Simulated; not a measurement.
# H4O3SeTi: one molecule under many settings

Aim: run H4O3SeTi under a spread of inputs, and see what each costs and gives.

Program: an electronic-structure code, Gaussian basis. Level of theory: the settings change from run to run. These are calculated values, not measurements.

## 1. The geometry

An earlier PBE0-D4 in a triple-zeta def2 set relaxation fixed the geometry.

9 atoms, charge 0, spin multiplicity 1.

Atoms are counted from 1 here; the program's logs count them from 0.

Bond lengths: O1–Ti2 1.791 Å, O1–H6 0.958 Å, Ti2–O3 1.785 Å, Ti2–O4 1.782 Å, Ti2–Se5 2.451 Å, O3–H7 0.958 Å, O4–H8 0.957 Å, Se5–H9 1.472 Å. Angles: Ti2–O1–H6 130.8°, O1–Ti2–O3 111.5°, O1–Ti2–O4 110.2°, O1–Ti2–Se5 110.6°, O3–Ti2–O4 112.3°, O3–Ti2–Se5 104.2°, O4–Ti2–Se5 107.8°, Ti2–O3–H7 132.5°, Ti2–O4–H8 136.3°, Ti2–Se5–H9 91.1°.

Coordinates:

```xyz
9

O    -0.2251    1.1967   -1.4182
Ti    0.2592    0.0385   -0.1411
O     2.0252   -0.2245   -0.1311
O    -0.6508   -1.4835   -0.3120
Se   -0.2231    0.9525    2.0811
H    -0.9639    1.1838   -2.0285
H     2.5623   -1.0052    0.0115
H    -1.1283   -2.0731    0.2715
H    -1.5670    1.3686    1.6495
```

## 2. B97/STO-3G

This run has charge +1, multiplicity 2, atoms shaken by 0.15 Å, high accuracy.

in.yaml reads:

```yaml
crystal:
  periodic: [false, false, false]
  atoms:
    - {symbol: O, position_ang: [-0.368783, 1.272800, -1.659089]}
    - {symbol: Ti, position_ang: [0.518961, -0.054838, 0.032963]}
    - {symbol: O, position_ang: [2.176645, -0.166491, 0.030993]}
    - {symbol: O, position_ang: [-0.592686, -1.433733, -0.294965]}
    - {symbol: Se, position_ang: [-0.154687, 1.474601, 2.283632]}
    - {symbol: H, position_ang: [-0.786446, 1.352749, -2.108560]}
    - {symbol: H, position_ang: [2.426676, -0.789018, -0.146376]}
    - {symbol: H, position_ang: [-1.261822, -2.066517, 0.024375]}
    - {symbol: H, position_ang: [-1.470465, 1.525466, 1.855621]}
basis:
  gaussian: {orbitals: STO-3G}
total_charge: 1
magnetization: {spin_polarized: true, initial_magnetization: 1}
hamiltonian: {xc: {name: B97}}
accuracy: high
output: {forces: true}
```

Command:

```console
dft run in.yaml --threads 4 --pin off --events-out ev --progress --plain --max-ram 11315MiB
```

The program printed, cut to the lines that bear on the results:

```text
Functional definition: B97
  name "B97"
  cite "Becke, J. Chem. Phys. 107, 8554 (1997) doi:10.1063/1.475007"
[...]
      + integral(e_c_pw_opposite_spin*poly(b97_u_opposite, cos0, cos1, cos2))
1100 factors; integrals over basis functions are off by at most 2.4e-8 eV
[...]
mean field -93596.97057329 eV, -3439.6252262633 hartree, gradient 8.2e-8 eV, S^2 0.774334; 2 other end points of the search recorded, 0 dependent functions left out
[...]
reference -93596.97057496 eV, -3439.6252263245 hartree; 42, 41 occupied and 13, 14 virtual orbitals, 1100 factors
Total energy: -93596.97057496 eV, -3439.6252263245 hartree
Atom 0 at    -0.368783     1.272800    -1.659089 Å, force    60.520851   -13.243728    65.811644 eV/Å
Atom 1 at     0.518961    -0.054838     0.032963 Å, force   -11.111813     3.653688    -2.372041 eV/Å
Atom 2 at     2.176645    -0.166491     0.030993 Å, force   -15.316363    42.054637    11.977856 eV/Å
Atom 3 at    -0.592686    -1.433733    -0.294965 Å, force     4.124485     4.108371     0.750810 eV/Å
Atom 4 at    -0.154687     1.474601     2.283632 Å, force     3.296489    -1.794430    -1.766485 eV/Å
Atom 5 at    -0.786446     1.352749    -2.108560 Å, force   -57.947148    10.422742   -61.687149 eV/Å
Atom 6 at     2.426676    -0.789018    -0.146376 Å, force    20.281640   -43.893402   -12.422999 eV/Å
Atom 7 at    -1.261822    -2.066517     0.024375 Å, force    -1.169663    -1.406245     0.402712 eV/Å
Atom 8 at    -1.470465     1.525466     1.855621 Å, force    -2.678480     0.098368    -0.694349 eV/Å
Dipole moment:    -0.286506    -0.912113    -0.704715 e Å
```

Wall time 17 s (4 threads of Arm Neoverse V2, shared host); peak memory 0.97 GiB.

Largest force 90.384 eV/Å, ⟨S²⟩ 0.774.

## 3. revPBE0/def2-TZVP

This run has atoms shaken by 0.08 Å, D3(BJ) dispersion.

in.yaml reads:

```yaml
crystal:
  periodic: [false, false, false]
  atoms:
    - {symbol: O, position_ang: [-0.272184, 1.149764, -1.301688]}
    - {symbol: Ti, position_ang: [0.012974, 0.073950, -0.090939]}
    - {symbol: O, position_ang: [2.096787, -0.209373, -0.066332]}
    - {symbol: O, position_ang: [-0.372611, -1.508641, -0.281209]}
    - {symbol: Se, position_ang: [-0.189769, 1.003128, 1.983979]}
    - {symbol: H, position_ang: [-0.891715, 1.126101, -1.903652]}
    - {symbol: H, position_ang: [2.782755, -1.051839, 0.090135]}
    - {symbol: H, position_ang: [-1.117098, -2.028711, 0.148953]}
    - {symbol: H, position_ang: [-1.614036, 1.435379, 1.599008]}
basis:
  gaussian: {orbitals: def2-TZVP}
hamiltonian: {xc: {name: revPBE0}, dispersion: d3bj}
output: {forces: true}
```

The command is unchanged.

The program printed, cut to the lines that bear on the results:

```text
Functional definition: revPBE0
  name "revPBE0"
  cite "Zhang & Yang, Phys. Rev. Lett. 80, 890 (1998) doi:10.1103/PhysRevLett.80.890"
  cite "Adamo & Barone, J. Chem. Phys. 110, 6158 (1999) doi:10.1063/1.478522"
  cite "Perdew, Burke & Ernzerhof, Phys. Rev. Lett. 77, 3865 (1996) doi:10.1103/PhysRevLett.77.3865"
[...]
1507 factors; their error is unknown
[...]
mean field -94665.74550661 eV, -3478.9019806211 hartree, gradient 5.5e-5 eV, S^2 0.000000; 0 other end points of the search recorded, 0 dependent functions left out
[...]
reference -94665.74555303 eV, -3478.9019823268 hartree; 42, 42 occupied and 168, 168 virtual orbitals, 1507 factors
Total energy: -94666.18154560 eV, -3478.9180047581 hartree
Atom 0 at    -0.272184     1.149764    -1.301688 Å, force     2.844768     3.666544     0.484469 eV/Å
Atom 1 at     0.012974     0.073950    -0.090939 Å, force     8.982202    -0.069214     3.297280 eV/Å
Atom 2 at     2.096787    -0.209373    -0.066332 Å, force     0.073831    -2.322698     0.535759 eV/Å
Atom 3 at    -0.372611    -1.508641    -0.281209 Å, force    -4.416951    -6.533996     0.123800 eV/Å
Atom 4 at    -0.189769     1.003128     1.983979 Å, force    -1.683866     1.187321     2.043662 eV/Å
Atom 5 at    -0.891715     1.126101    -1.903652 Å, force    -4.875720     0.185236    -5.389409 eV/Å
Atom 6 at     2.782755    -1.051839     0.090135 Å, force    -3.493546     3.407353    -0.597010 eV/Å
Atom 7 at    -1.117098    -2.028711     0.148953 Å, force     1.602600     0.666975    -0.848536 eV/Å
Atom 8 at    -1.614036     1.435379     1.599008 Å, force     0.966682    -0.187520     0.349986 eV/Å
Dipole moment:    -0.941470    -0.432841    -0.294554 e Å
```

It took 4 s on 4 threads of Arm Neoverse V2, shared host; peak memory 0.7 GiB.

Largest force 9.569 eV/Å, dipole 5.17 D.

## 4. wB97/cc-pVDZ

Options: atoms shaken by 0.03 Å, finite nuclei, the search for lower states set to light.

in.yaml reads:

```yaml
crystal:
  periodic: [false, false, false]
  atoms:
    - {symbol: O, position_ang: [-0.289621, 1.160259, -1.468685]}
    - {symbol: Ti, position_ang: [0.216128, 0.086931, -0.180216]}
    - {symbol: O, position_ang: [2.021018, -0.217028, -0.127884]}
    - {symbol: O, position_ang: [-0.635282, -1.463117, -0.252087]}
    - {symbol: Se, position_ang: [-0.239132, 0.994165, 2.093462]}
    - {symbol: H, position_ang: [-0.959422, 1.211554, -2.058270]}
    - {symbol: H, position_ang: [2.559571, -0.952852, 0.031683]}
    - {symbol: H, position_ang: [-1.119098, -2.078495, 0.240612]}
    - {symbol: H, position_ang: [-1.536541, 1.340057, 1.621702]}
basis:
  gaussian: {orbitals: cc-pVDZ, nuclear_model: gaussian}
hamiltonian: {xc: {name: wB97}}
scf: {lower_state_search: light}
output: {forces: true}
```

The command is unchanged.

The program printed, cut to the lines that bear on the results:

```text
Functional definition: wB97
  name "wB97"
  cite "Chai & Head-Gordon, J. Chem. Phys. 128, 084106 (2008) doi:10.1063/1.2834918"
  cite "Becke, J. Chem. Phys. 107, 8554 (1997) doi:10.1063/1.475007"
[...]
  # The coefficients of nought are those of the uniform gas.
[...]
      + integral(e_c_pw_opposite_spin*poly(b97_u_opposite, 1, cos1, cos2, cos3, cos4))
1486 factors; their error is unknown
436 factors; integrals over basis functions are off by at most 5.3e-5 eV
[...]
mean field -94679.39108951 eV, -3479.4034465431 hartree, gradient 1.9e-5 eV, S^2 0.000000; 0 other end points of the search recorded, 0 dependent functions left out
[...]
reference -94679.39106691 eV, -3479.4034457128 hartree; 42, 42 occupied and 90, 90 virtual orbitals, 1486 factors
Total energy: -94679.39106691 eV, -3479.4034457128 hartree
Atom 0 at    -0.289621     1.160259    -1.468685 Å, force     3.342439     0.175096     2.720245 eV/Å
Atom 1 at     0.216128     0.086931    -0.180216 Å, force     1.729112    -1.124428     1.339648 eV/Å
Atom 2 at     2.021018    -0.217028    -0.127884 Å, force    -2.671437     2.297627    -0.626243 eV/Å
Atom 3 at    -0.635282    -1.463117    -0.252087 Å, force     1.178609     1.879545    -1.347696 eV/Å
Atom 4 at    -0.239132     0.994165     2.093462 Å, force     1.093735    -0.420065    -0.278443 eV/Å
Atom 5 at    -0.959422     1.211554    -2.058270 Å, force    -3.590845     0.308178    -3.221309 eV/Å
Atom 6 at     2.559571    -0.952852     0.031683 Å, force     1.266250    -1.902787     0.430444 eV/Å
Atom 7 at    -1.119098    -2.078495     0.240612 Å, force    -1.180286    -1.561100     1.262496 eV/Å
Atom 8 at    -1.536541     1.340057     1.621702 Å, force    -1.167579     0.347935    -0.279142 eV/Å
Dipole moment:    -0.356410    -0.504367    -0.352833 e Å
```

It took 5 s on 4 threads of Arm Neoverse V2, shared host.

Largest force 4.834 eV/Å, dipole 3.42 D.

## 5. PBE-QIDH/def2-mTZVP

This run has multiplicity 3.

in.yaml reads:

```yaml
crystal:
  periodic: [false, false, false]
  atoms:
    - {symbol: O, position_ang: [-0.225133, 1.196671, -1.418167]}
    - {symbol: Ti, position_ang: [0.259223, 0.038521, -0.141137]}
    - {symbol: O, position_ang: [2.025198, -0.224538, -0.131074]}
    - {symbol: O, position_ang: [-0.650841, -1.483472, -0.311962]}
    - {symbol: Se, position_ang: [-0.223114, 0.952537, 2.081129]}
    - {symbol: H, position_ang: [-0.963933, 1.183777, -2.028506]}
    - {symbol: H, position_ang: [2.562304, -1.005249, 0.011544]}
    - {symbol: H, position_ang: [-1.128332, -2.073079, 0.271527]}
    - {symbol: H, position_ang: [-1.566970, 1.368631, 1.649546]}
basis:
  gaussian: {orbitals: def2-mTZVP}
magnetization: {spin_polarized: true, initial_magnetization: 2}
hamiltonian: {xc: {name: PBE-QIDH}}
output: {forces: true}
```

Launched as before.

The program printed, cut to the lines that bear on the results:

```text
Functional definition: PBE-QIDH
  name "PBE-QIDH"
  cite "Brémond, Sancho-García, Pérez-Jiménez & Adamo, J. Chem. Phys. 141, 031101 (2014) doi:10.1063/1.4890314"
  cite "Perdew, Burke & Ernzerhof, Phys. Rev. Lett. 77, 3865 (1996) doi:10.1103/PhysRevLett.77.3865"
[...]
1443 factors; integrals over basis functions are off by at most 9.8e-4 eV
[...]
mean field -94628.72142434 eV, -3477.5413706935 hartree, gradient 2.5e-6 eV, S^2 2.008343; 6 other end points of the search recorded, 0 dependent functions left out
17 core orbitals not correlated: weight in the atoms' cores, before any rotation towards them, 1.000 or more for the frozen orbitals, at most 0.000 for the correlated occupied ones
reference -94628.72143860 eV, -3477.5413712175 hartree; 26, 24 occupied and 110, 112 virtual orbitals, 1443 factors
second order -34.29953048 eV of doubles, -0.00000000 eV of singles
[...]
Total energy: -94640.15461543 eV, -3477.9615327162 hartree
Atom 0 at    -0.225133     1.196671    -1.418167 Å, force    -0.815990     1.209892    -1.004229 eV/Å
Atom 1 at     0.259223     0.038521    -0.141137 Å, force     0.994583     0.817461    -1.611034 eV/Å
Atom 2 at     2.025198    -0.224538    -0.131074 Å, force     1.942743    -0.643204     0.348916 eV/Å
Atom 3 at    -0.650841    -1.483472    -0.311962 Å, force    -1.356057    -2.278864     0.083912 eV/Å
Atom 4 at    -0.223114     0.952537     2.081129 Å, force    -0.562031     0.803064     1.953136 eV/Å
Atom 5 at    -0.963933     1.183777    -2.028506 Å, force    -0.015958     0.088846     0.039407 eV/Å
Atom 6 at     2.562304    -1.005249     0.011544 Å, force     0.051263     0.097617     0.035175 eV/Å
Atom 7 at    -1.128332    -2.073079     0.271527 Å, force    -0.144982    -0.113862     0.046532 eV/Å
Atom 8 at    -1.566970     1.368631     1.649546 Å, force    -0.093571     0.019050     0.108187 eV/Å
Dipole moment:    -0.540745     0.067833     0.872481 e Å
```

It took 30 s on 4 threads of Arm Neoverse V2, shared host; peak memory 0.97 GiB.

Largest force 2.653 eV/Å, dipole 4.94 D, ⟨S²⟩ 2.008.

(Continued in part 2 of 2.)
